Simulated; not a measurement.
# SrPd3O4: from the listed structure to its properties, part 2 of 3

The task, for SrPd3O4: find the equilibrium cell and compute bands, density of states and charges.

DFT r2SCAN, scalar-relativistic, plane waves, PAW. Earlier steps stand in the parts before.

## 3. Full relaxation

File input.yaml:

```yaml
crystal:
  lattice:
    - [5.826, 0.0, 0.0]
    - [0.0, 5.826, 0.0]
    - [0.0, 0.0, 5.826]
  atoms:
    - { symbol: Sr, position: [0.0, 0.0, 0.0] }
    - { symbol: Sr, position: [0.5, 0.5, 0.5] }
    - { symbol: Pd, position: [0.25, 0.0, 0.5] }
    - { symbol: Pd, position: [0.5, 0.75, 0.0] }
    - { symbol: Pd, position: [0.75, 0.0, 0.5] }
    - { symbol: Pd, position: [0.5, 0.25, 0.0] }
    - { symbol: Pd, position: [0.0, 0.5, 0.75] }
    - { symbol: Pd, position: [0.0, 0.5, 0.25] }
    - { symbol: O, position: [0.25, 0.25, 0.25] }
    - { symbol: O, position: [0.25, 0.75, 0.75] }
    - { symbol: O, position: [0.75, 0.75, 0.25] }
    - { symbol: O, position: [0.75, 0.25, 0.75] }
    - { symbol: O, position: [0.75, 0.75, 0.75] }
    - { symbol: O, position: [0.75, 0.25, 0.25] }
    - { symbol: O, position: [0.25, 0.25, 0.75] }
    - { symbol: O, position: [0.25, 0.75, 0.25] }
basis:
  ecutwfc: 500
kpoints:
  mp_grid: { grid: [6, 6, 6] }
hamiltonian:
  xc: r2scan
scf:
  occupations: { method: gaussian, width: 0.1 }
output:
  forces: true
  stress: true
  eigenvalues: true
relax:
  adjacent_minimum: "off"
  f_tol: 0.005
  max_steps: 80
  cell: { stress_tol: 0.05 }
```

Started as:

```console
> dft run input.yaml --threads 8 --pin off --max-ram 22528MiB --backend cpu --events-out ev --progress --plain --runs-dir out
```

The log of the run:

```text
Warning: RAYON_NUM_THREADS=8 ignored (pool sized by the plan → 8); use --threads N
Engine: dft, x86_64-unknown-linux-gnu
Pseudopotentials: kind: paw
Pseudopotential: Sr, paw, valence charge 10, recommended cutoff 500 eV (meta_gga), Sr.paw
Pseudopotential: Pd, paw, valence charge 18, recommended cutoff 500 eV (meta_gga), Pd.paw
Pseudopotential: O, paw, valence charge 6, recommended cutoff 500 eV (meta_gga), O.paw
Functional definition: r2SCAN
  parameter k0 = 0.174
  parameter k1 = 0.065
  parameter a1 = 4.9479
  exchange = r2scan_x(k0 = k0, k1 = k1, a1 = a1)
  correlation = r2scan_c
Crystal: 16 atoms, lattice volume = 197.748 Å³
Basis set: ecut = 500 eV, 4945 PW (Γ), exchange–correlation on 180×180×180 points (64 copies of the dense FFT grid, shifted against one another)
Bands: 106, of which v1, the nominal top of the filled ones, is band 88 counted from 1 (87 counted from 0)
Symmetry: 48 space group operations
Space group: Pm-3n (ITA 223), of the structure as read, at distance tolerance 5.8e-5 Å
k-points: 20 of 216
Non-local potential: Sr, projectors of the file, l = 0: 3, l = 1: 2, l = 2: 2
Non-local potential: Pd, projectors of the file, l = 0: 2, l = 1: 2, l = 2: 2, l = 3: 1
Non-local potential: O, projectors of the file, l = 0: 2, l = 1: 2, l = 2: 1
PAW form: soft (Blöchl's): semilocal exchange-correlation on the pseudo side does not see the compensation charge
PAW frozen core: Sr, regenerated for the run's functional (the file was generated under x = pbe(κ = 0.804, μ = 0.2195149727645171), c = pbe(β = 0.06672455060314922))
PAW frozen core: Pd, regenerated for the run's functional (the file was generated under x = pbe(κ = 0.804, μ = 0.2195149727645171), c = pbe(β = 0.06672455060314922))
PAW frozen core: O, regenerated for the run's functional (the file was generated under x = pbe(κ = 0.804, μ = 0.2195149727645171), c = pbe(β = 0.06672455060314922))
PAW one-centre angular grid: Sr, 302 points (default); XC on 160 Gauss nodes
PAW one-centre angular grid: Pd, 590 points (default); XC on 160 Gauss nodes
PAW one-centre angular grid: O, 302 points (default); XC on 160 Gauss nodes
Initial density: superposition of atomic densities (neutral atoms: chi_scale 0, normalization atom), corrected by the library's trained network
Initial wavefunctions: pseudopotential atomic-orbital guess
Functional: x = r2scan, c = r2scan; τ floored in thin density (d = 2e-4 eV/Å³)
SCF iter   1: F=—  HF=-53573.246076 eV  |F-HF|=—  |Δ(HF+E_count)|=         —  Δρ=1.33e-2  dr2=1.91e-1  dr2_τ=7.52e-1  ethr=1.77e-3  ⟨swp⟩=6.2  Hψ=8479  notcnv=0  defer=89
preconditioner: auto → Kerker (q_TF=auto, 2.676 Å⁻¹)  [metal: Δε(μ)=0.028 eV  Ē_g=11.824 eV  σ=0.100 eV  W_gap=0.15  n_scr=80 (ndim 8)  ℏωp=29.4 eV  f_vac=0.000  D(μ)=2.39/eV (n_scr^D=6)]
SCF iter   2: F=—  HF=-53573.558738 eV  |F-HF|=—  |Δ(HF+E_count)|=   3.13e-1  Δρ=7.10e-3  dr2=4.04e-2  dr2_τ=7.12e-3  ethr=1.08e-4  ⟨swp⟩=2.0  Hψ=3812  notcnv=0  defer=228
SCF iter   3: F=—  HF=-53573.559403 eV  |F-HF|=—  |Δ(HF+E_count)|=   6.65e-4  Δρ=2.02e-3  dr2=7.51e-3  dr2_τ=6.30e-4  ethr=2.30e-5  ⟨swp⟩=1.0  Hψ=1892  notcnv=0  defer=228
SCF iter   4: F=—  HF=-53573.558364 eV  |F-HF|=—  |Δ(HF+E_count)|=   1.04e-3  Δρ=5.47e-4  dr2=4.45e-4  dr2_τ=5.32e-5  ethr=4.27e-6  ⟨swp⟩=2.0  Hψ=2903  notcnv=0  defer=228
SCF iter   5: F=—  HF=-53573.558492 eV  |F-HF|=—  |Δ(HF+E_count)|=   1.28e-4  Δρ=2.06e-4  dr2=7.77e-5  dr2_τ=9.58e-6  ethr=2.53e-7  ⟨swp⟩=2.0  Hψ=2934  notcnv=0  defer=228
SCF iter   6: F=—  HF=-53573.558323 eV  |F-HF|=—  |Δ(HF+E_count)|=   1.69e-4  Δρ=6.72e-5  dr2=5.84e-6  dr2_τ=4.54e-7  ethr=4.41e-8  ⟨swp⟩=2.0  Hψ=2976  notcnv=0  defer=228
SCF iter   7: F=—  HF=-53573.558324 eV  |F-HF|=—  |Δ(HF+E_count)|=   9.18e-7  Δρ=1.82e-5  dr2=1.01e-6  dr2_τ=5.53e-8  ethr=3.32e-9  ⟨swp⟩=3.0  Hψ=3758  notcnv=0  defer=228
SCF iter   8: F=—  HF=-53573.558324 eV  |F-HF|=—  |Δ(HF+E_count)|=   1.31e-7  Δρ=4.66e-6  dr2=1.21e-7  dr2_τ=2.93e-9  ethr=5.75e-10  ⟨swp⟩=2.0  Hψ=2791  notcnv=0  defer=228
SCF iter   9: F=-53573.558324 eV  HF=-53573.558324 eV  |F-HF|=5.03e-9  |Δ(HF+E_count)|=   3.37e-8  Δρ=1.47e-6  dr2=1.04e-8  dr2_τ=2.43e-10  ethr=5.68e-11  ⟨swp⟩=10.9  Hψ=9102  notcnv=0
SCF 1 converged in 9 iterations: F = -53573.558324 eV  dr2 = 1.04e-8
relax step   1: F+E_penalty+E_count = -53573.55832358 eV  Δ(F+E_penalty+E_count) = +0.000e0 eV  max|allowed force component| = 4.274e-18 eV/Å  Δτ_max = 0.0000 Å  P = +1.687 GPa  Ω = 197.748 Å³  (9 SCF iters, dr2 threshold 1.00e-7 eV, accepted)
Crystal: 16 atoms, lattice volume = 199.616 Å³
Basis set: ecut = 500 eV, 5041 PW (Γ), exchange–correlation on 180×180×180 points (64 copies of the dense FFT grid, shifted against one another)
Initial density: handed on by an earlier stage of this run
Initial wavefunctions: those handed on with the density
iter 1 solved again at ethr=3.14e-6 eV; its pass at ethr=3.10e-3 eV (dr2=5.53e-3 eV) is discarded
SCF iter   1: F=—  HF=-53573.546807 eV  |F-HF|=—  |Δ(HF+E_count)|=         —  Δρ=1.63e-3  dr2=6.28e-3  dr2_τ=1.70e-2  ethr=3.14e-6  ⟨swp⟩=2.1  Hψ=8297  notcnv=0
preconditioner: auto → Kerker (q_TF=auto, 2.672 Å⁻¹)  [metal: Δε(μ)=0.037 eV  Ē_g=11.715 eV  σ=0.100 eV  W_gap=0.20  n_scr=80 (ndim 8)  ℏωp=29.3 eV  f_vac=0.000  D(μ)=2.45/eV (n_scr^D=6)]
SCF iter   2: F=—  HF=-53573.566567 eV  |F-HF|=—  |Δ(HF+E_count)|=   1.98e-2  Δρ=7.07e-4  dr2=1.12e-3  dr2_τ=1.28e-4  ethr=3.14e-6  ⟨swp⟩=2.0  Hψ=3759  notcnv=0
SCF iter   3: F=—  HF=-53573.566246 eV  |F-HF|=—  |Δ(HF+E_count)|=   3.21e-4  Δρ=3.82e-4  dr2=5.63e-4  dr2_τ=1.83e-5  ethr=6.35e-7  ⟨swp⟩=1.0  Hψ=2120  notcnv=0
SCF iter   4: F=—  HF=-53573.566090 eV  |F-HF|=—  |Δ(HF+E_count)|=   1.55e-4  Δρ=1.50e-4  dr2=1.13e-4  dr2_τ=6.00e-6  ethr=3.20e-7  ⟨swp⟩=2.0  Hψ=2729  notcnv=0
SCF iter   5: F=—  HF=-53573.566051 eV  |F-HF|=—  |Δ(HF+E_count)|=   3.94e-5  Δρ=8.49e-5  dr2=1.50e-5  dr2_τ=9.71e-7  ethr=6.41e-8  ⟨swp⟩=2.0  Hψ=3294  notcnv=0
SCF iter   6: F=-53573.566050 eV  HF=-53573.566051 eV  |F-HF|=6.12e-7  |Δ(HF+E_count)|=   1.12e-7  Δρ=2.79e-5  dr2=1.31e-6  dr2_τ=1.19e-7  ethr=9.09e-10  ⟨swp⟩=6.1  Hψ=10171  notcnv=0
SCF 2 converged in 6 iterations: F = -53573.566050 eV  dr2 = 1.31e-6
relax step   2: F+E_penalty+E_count = -53573.56605018 eV  Δ(F+E_penalty+E_count) = -7.727e-3 eV  max|allowed force component| = 1.233e-17 eV/Å  Δτ_max = 0.0000 Å  P = +0.018 GPa  Ω = 199.616 Å³  energy of the carried Pulay correction = -2.119e-3 eV  (6 SCF iters, dr2 threshold 1.60e-6 eV, accepted)
Initial wavefunctions: pseudopotential atomic-orbital guess (no wavefunctions were taken with the density)
iter 1 solved again at ethr=2.12e-7 eV; its pass at ethr=3.10e-3 eV (dr2=3.73e-4 eV) is discarded
SCF iter   1: F=—  HF=-53573.568195 eV  |F-HF|=—  |Δ(HF+E_count)|=         —  Δρ=1.27e-4  dr2=2.39e-6  dr2_τ=2.53e-6  ethr=2.12e-7  ⟨swp⟩=3.9  Hψ=14888  notcnv=0
preconditioner: auto → Kerker (q_TF=auto, 2.672 Å⁻¹)  [metal: Δε(μ)=0.008 eV  Ē_g=11.723 eV  σ=0.100 eV  W_gap=0.04  n_scr=80 (ndim 8)  ℏωp=29.3 eV  f_vac=0.000  D(μ)=2.45/eV (n_scr^D=6)]
SCF iter   2: F=—  HF=-53573.568100 eV  |F-HF|=—  |Δ(HF+E_count)|=   9.54e-5  Δρ=6.34e-5  dr2=5.49e-7  dr2_τ=3.77e-6  ethr=1.36e-9  ⟨swp⟩=2.0  Hψ=3761  notcnv=0
SCF iter   3: F=—  HF=-53573.568125 eV  |F-HF|=—  |Δ(HF+E_count)|=   2.55e-5  Δρ=1.16e-5  dr2=1.30e-7  dr2_τ=1.03e-7  ethr=3.12e-10  ⟨swp⟩=2.0  Hψ=3358  notcnv=0
SCF iter   4: F=—  HF=-53573.568126 eV  |F-HF|=—  |Δ(HF+E_count)|=   6.53e-7  Δρ=3.98e-6  dr2=3.84e-8  dr2_τ=6.49e-9  ethr=7.36e-11  ⟨swp⟩=2.0  Hψ=3049  notcnv=0
SCF iter   5: F=—  HF=-53573.568126 eV  |F-HF|=—  |Δ(HF+E_count)|=   1.87e-8  Δρ=2.15e-6  dr2=1.26e-8  dr2_τ=1.78e-9  ethr=2.18e-11  ⟨swp⟩=2.4  Hψ=3276  notcnv=0
SCF iter   6: F=—  HF=-53573.568126 eV  |F-HF|=—  |Δ(HF+E_count)|=   3.68e-9  Δρ=4.55e-7  dr2=4.95e-10  dr2_τ=5.36e-11  ethr=7.13e-12  ⟨swp⟩=2.0  Hψ=3159  notcnv=0
SCF iter   7: F=-53573.568126 eV  HF=-53573.568126 eV  |F-HF|=1.46e-11  |Δ(HF+E_count)|=  2.18e-11  Δρ=1.52e-7  dr2=5.11e-11  dr2_τ=4.88e-12  ethr=1.00e-12  ⟨swp⟩=5.8  Hψ=8099  notcnv=0
SCF 3 converged in 7 iterations: F = -53573.568126 eV  dr2 = 5.11e-11
relax step   3: F+E_penalty+E_count = -53573.56812600 eV  Δ(F+E_penalty+E_count) = -2.076e-3 eV  max|allowed force component| = 1.173e-17 eV/Å  Δτ_max = 0.0000 Å  P = +0.019 GPa  Ω = 199.616 Å³  stress off target by 1.88e-2 GPa  SCF on the basis re-selected at this cell (its energy is not comparable with the rows above)  (7 SCF iters)
basis re-selected at this cell: Δ(F+E_penalty+E_count) = -2.076e-3 eV, ΔP = +0.000 GPa vs the last step (what re-selecting the basis moved, of the pressure what is left beyond the Pulay correction that the steps carried, after the strain that the cell walked since its last selection, with what the two solves' SCF thresholds leave and, on support functions, any second-order correction that the steps lacked; it is no measure of the basis error at this ecutwfc). This SCF's stress stands 1.88e-2 GPa from its target on what of the cell is left free (relax.cell.stress_tol is 5.00e-2 GPa) and its largest allowed force component is 1.17e-17 eV/Å (relax.f_tol is 5.00e-3 eV/Å): within both
SCF converged after 7 iterations
Free energy (F): -53573.568126 eV
Harris-Foulkes:  -53573.568126 eV  (|F-HF|=1.46e-11)
Internal energy: -53573.555881 eV  (E = F + TS)
E sigma→0 (E₀):  -53573.562004 eV
Entropy (-TS):   -0.012245 eV (-0.765 meV/atom)
Fermi energy:    13.462030 eV
--- Per-component energies (eV) ---
  E_band       = -1533.099621
  E_kinetic    = 4977.571358
  E_local      = -16653.876117  (includes V_loc(G=0)·N_el)
  E_nonlocal   = 2093.570432
  E_hartree    = 6458.346979
  E_xc         = -1873.249673
  E_vxc        = -2587.852280  (∫ρ·V_xc dr)
  E_paw        = -29336.507916  (= ΣΔE_a)
  E_vpaw       = -2451.887129  (= ΣTr[D̂ρ^β])
  E_aug_tail   = 0.008805  (compensation charges beyond the density's cutoff)
  E_vtau       = 172.672120  (kinetic-family band-sum trace: ∫τ·v_τ [+ j·A + Jᵃ·Aᵃ] dr)
  E_ewald      = -19236.159628
  E_core_change = -3.260120  (= ΣΔE_core)
  E_smearing   = -0.012245  (= −TS)
  E_closure    = -0.000000  (closes the sum)
  Σ components = -53573.568126   (vs F -53573.568126, Δ=0.00e0)
--- Forces (eV/Å), atoms counted from 1 ---
  atom   1  Sr     0.00000000     0.00000000     0.00000000
  atom   2  Sr    -0.00000000    -0.00000000    -0.00000000
  atom   3  Pd    -0.00000000    -0.00000000     0.00000000
  atom   4  Pd     0.00000000    -0.00000000     0.00000000
  atom   5  Pd     0.00000000     0.00000000     0.00000000
  atom   6  Pd    -0.00000000     0.00000000     0.00000000
  atom   7  Pd    -0.00000000     0.00000000    -0.00000000
  atom   8  Pd    -0.00000000     0.00000000    -0.00000000
  atom   9  O     -0.00000000     0.00000000    -0.00000000
  atom  10  O     -0.00000000    -0.00000000    -0.00000000
  atom  11  O      0.00000000    -0.00000000     0.00000000
  atom  12  O      0.00000000     0.00000000     0.00000000
  atom  13  O      0.00000000    -0.00000000     0.00000000
  atom  14  O      0.00000000     0.00000000    -0.00000000
  atom  15  O     -0.00000000     0.00000000    -0.00000000
  atom  16  O     -0.00000000    -0.00000000     0.00000000
  max |Σ_I F_I| component: 4.92e-18 eV/Å
--- Stress (GPa, compression-positive) ---
        0.018761       0.000000       0.000000
        0.000000       0.018761       0.000000
        0.000000       0.000000       0.018761
  P = ⅓ Tr σ = 0.0188 GPa (0.188 kbar)
--- Band table (eV; the first three rows and the last of 20) ---
  k-point 0: bands = ["-73.6813", "-73.6800", "-73.6800", "-73.6725", "-73.6725", "-73.6725", "-38.7678", "-38.7678", "-38.7678", "-38.7530", "-38.7530", "-38.7530", "-38.7494", "-38.7494", "-38.7494", "-38.7449", "-38.7449", "-38.7449", "-38.2285", "-38.2285", "-38.2237", "-38.1133", "-38.1133", "-38.1133", "-20.7335", "-20.7191", "-6.7237", "-6.5172", "-6.5172", "-6.5172", "-5.9839", "-5.9427", "-5.9427", "-5.9427", "-2.4873", "-2.4873", "-2.4873", "-1.7157", "-1.7157", "-1.7157", "6.3053", "6.3053", "7.0526", "7.0526", "7.0526", "7.0626", "7.1717", "7.1717", "7.6706", "7.6706", "7.6706", "8.0015", "8.0015", "8.0015", "8.7160", "8.7160", "8.7160", "9.4884", "9.4884", "9.4923", "9.8291", "9.8291", "9.8291", "10.4661", "10.4661", "10.4661", "10.5124", "10.5124", "10.5124", "10.7625", "10.7625", "10.7625", "10.7741", "10.7741", "11.0391", "11.4457", "11.4457", "11.4457", "12.2949", "12.2949", "12.2949", "12.5018", "12.5018", "12.5018", "12.6395", "12.6977", "13.5484", "13.5484", "13.5484", "15.3606", "15.3606", "15.3606", "15.9741", "15.9741", "16.2415", "16.5341", "16.5341", "20.2650", "20.2650", "20.3066", "20.9994", "20.9994", "20.9994", "21.3645", "21.3645", "21.3645"]
  k-point 1: bands = ["-73.6811", "-73.6801", "-73.6796", "-73.6730", "-73.6725", "-73.6725", "-38.7679", "-38.7679", "-38.7666", "-38.7535", "-38.7535", "-38.7524", "-38.7506", "-38.7483", "-38.7483", "-38.7454", "-38.7453", "-38.7453", "-38.2283", "-38.2262", "-38.2187", "-38.1210", "-38.1133", "-38.1133", "-20.7324", "-20.7200", "-6.7132", "-6.5343", "-6.4945", "-6.4945", "-5.9812", "-5.9757", "-5.9757", "-5.9456", "-2.4387", "-2.4300", "-2.4300", "-1.7714", "-1.7629", "-1.7629", "6.3407", "6.4045", "6.9551", "7.0141", "7.0141", "7.0724", "7.1231", "7.2806", "7.6251", "7.6251", "7.8660", "7.9345", "8.2146", "8.2146", "8.5965", "8.5965", "8.7550", "9.3624", "9.4955", "9.5236", "9.7281", "9.7281", "9.8316", "10.2645", "10.3322", "10.3322", "10.4980", "10.6723", "10.6723", "10.7167", "10.8108", "10.8376", "10.8525", "10.8525", "10.9662", "11.5278", "11.5278", "11.5491", "12.0874", "12.2678", "12.2678", "12.4418", "12.4418", "12.4841", "12.6494", "12.9472", "13.0940", "13.5155", "13.5155", "15.1713", "15.3136", "15.3136", "15.9809", "15.9865", "16.4898", "16.7803", "16.9642", "19.6630", "20.1393", "20.3078", "20.9248", "21.1378", "21.1378", "21.5046", "21.5046", "21.5863"]
  k-point 2: bands = ["-73.6808", "-73.6803", "-73.6784", "-73.6745", "-73.6725", "-73.6725", "-38.7683", "-38.7683", "-38.7632", "-38.7540", "-38.7539", "-38.7539", "-38.7510", "-38.7469", "-38.7469", "-38.7469", "-38.7460", "-38.7460", "-38.2277", "-38.2262", "-38.1985", "-38.1419", "-38.1134", "-38.1134", "-20.7295", "-20.7223", "-6.6821", "-6.5789", "-6.4390", "-6.4390", "-6.0516", "-6.0516", "-5.9738", "-5.9531", "-2.3042", "-2.2787", "-2.2787", "-1.9201", "-1.8942", "-1.8942", "6.4254", "6.5304", "6.9293", "6.9293", "6.9669", "7.0236", "7.1105", "7.5979", "7.7077", "7.7077", "7.7513", "8.2326", "8.2427", "8.2427", "8.6774", "8.6774", "8.7680", "8.7880", "9.5191", "9.5569", "9.5786", "9.5786", "9.8876", "10.0146", "10.0146", "10.4678", "10.4843", "10.4904", "10.6578", "10.8630", "10.8630", "10.8854", "11.0312", "11.0949", "11.0949", "11.6728", "11.7181", "11.7181", "11.8831", "12.1137", "12.2255", "12.2255", "12.2812", "12.2812", "12.4852", "12.6323", "13.4281", "13.4281", "13.4612", "14.6792", "15.2244", "15.2244", "16.0058", "16.0112", "17.1003", "17.4229", "17.7216", "18.7523", "19.8061", "20.1264", "20.5365", "21.3687", "21.3687", "21.6647", "21.9071", "21.9071"]
  k-point 19: bands = ["-73.6765", "-73.6765", "-73.6765", "-73.6765", "-73.6765", "-73.6765", "-38.7664", "-38.7664", "-38.7537", "-38.7537", "-38.7537", "-38.7537", "-38.7537", "-38.7537", "-38.7475", "-38.7475", "-38.7475", "-38.7475", "-38.1703", "-38.1703", "-38.1703", "-38.1703", "-38.1703", "-38.1703", "-20.7247", "-20.7247", "-6.4251", "-6.4251", "-6.4251", "-6.4251", "-6.4251", "-6.4251", "-5.8471", "-5.8471", "-2.0853", "-2.0853", "-2.0853", "-2.0853", "-2.0853", "-2.0853", "6.6143", "6.6143", "6.6143", "6.6143", "6.6143", "6.6143", "8.3857", "8.3857", "8.3857", "8.3857", "8.3857", "8.3857", "8.6200", "8.6200", "8.6200", "8.6200", "8.7947", "8.7947", "8.9788", "8.9788", "8.9788", "8.9788", "8.9788", "8.9788", "10.7100", "10.7100", "10.7100", "10.7100", "10.7100", "10.7100", "11.5626", "11.5626", "11.5626", "11.5626", "11.6642", "11.6642", "11.6642", "11.6642", "11.6642", "11.6642", "12.0262", "12.0262", "12.0262", "12.0262", "12.0262", "12.0262", "12.1031", "12.1031", "14.5400", "14.5400", "14.5400", "14.5400", "14.5400", "14.5400", "19.7451", "19.7451", "19.7451", "19.7451", "19.7451", "19.7451", "20.5030", "20.5030", "20.5030", "20.5030", "22.6746", "22.6746"]
--- Relaxed structure (2 steps of the walk, 2 accepted, 1 SCFs on fresh bases) ---
  F+E_penalty+E_count = -53573.56812600 eV   max|allowed force component| = 1.173e-17 eV/Å   (the final SCF, on the basis selected at the relaxed cell)
  cell:  # Å, volume = 199.6164 Å³
    - [5.844293836876991, -6.419766481290786e-35, 0.0]
    - [-6.419766481290786e-35, 5.844293836876991, 0.0]
    - [0.0, 0.0, 5.844293836876991]
  atoms:
    - { symbol: Sr, position: [2.550334465223775e-35, -9.533085665576973e-35, 1.1880039027877839e-35] }
    - { symbol: Sr, position: [0.5, 0.5, 0.5] }
    - { symbol: Pd, position: [0.25, 1.7615601348402198e-35, 0.5] }
    - { symbol: Pd, position: [0.5, 0.7499999999999999, 8.608723933244807e-37] }
    - { symbol: Pd, position: [0.7499999999999999, -1.5441898555257873e-35, 0.5] }
    - { symbol: Pd, position: [0.5, 0.25, 8.608723933244807e-37] }
    - { symbol: Pd, position: [-7.554155251422321e-36, 0.5, 0.7499999999999999] }
    - { symbol: Pd, position: [-7.898504208752115e-36, 0.5, 0.25] }
    - { symbol: O, position: [0.25, 0.25, 0.25] }
    - { symbol: O, position: [0.25, 0.7499999999999999, 0.7499999999999999] }
    - { symbol: O, position: [0.7499999999999999, 0.7499999999999999, 0.25] }
    - { symbol: O, position: [0.7499999999999999, 0.25, 0.7499999999999999] }
    - { symbol: O, position: [0.7499999999999999, 0.7499999999999999, 0.7499999999999999] }
    - { symbol: O, position: [0.7499999999999999, 0.25, 0.25] }
    - { symbol: O, position: [0.25, 0.25, 0.7499999999999999] }
    - { symbol: O, position: [0.25, 0.7499999999999999, 0.25] }
```

Run time: 35 s. Hardware: 8 threads of Intel Xeon Platinum 8488C (Sapphire Rapids), shared host; peak memory 1.9 GiB.

Step by step:

```
step  energy from step 1 (eV/cell)  largest force component (eV/Å)  pressure (GPa)  volume (Å³)
   1                        0.0000                          0.0000            1.69       197.75
   2                       -0.0077                          0.0000            0.02       199.62
   3                       -0.0098                          0.0000            0.02       199.62
```

Step 1 is the start. Step 3 repeats the geometry before it on a plane-wave basis chosen anew for that cell, so its energy need not be comparable with the rows above.

|  | before | after | change |
| --- | --- | --- | --- |
| a (Å) | 5.826 | 5.844 | +0.3 % |
| b (Å) | 5.826 | 5.844 | +0.3 % |
| c (Å) | 5.826 | 5.844 | +0.3 % |
| volume (Å³/atom) | 12.36 | 12.48 | +0.9 % |
| shortest distance (Å) | 2.060 | 2.066 | +0.3 % |
| space group (0.01 Å) | Pm-3n | Pm-3n | same |

Forces and stress were held to the start's 48 operations: a distortion of lower symmetry was not tested.

(Continued in part 3 of 3.)
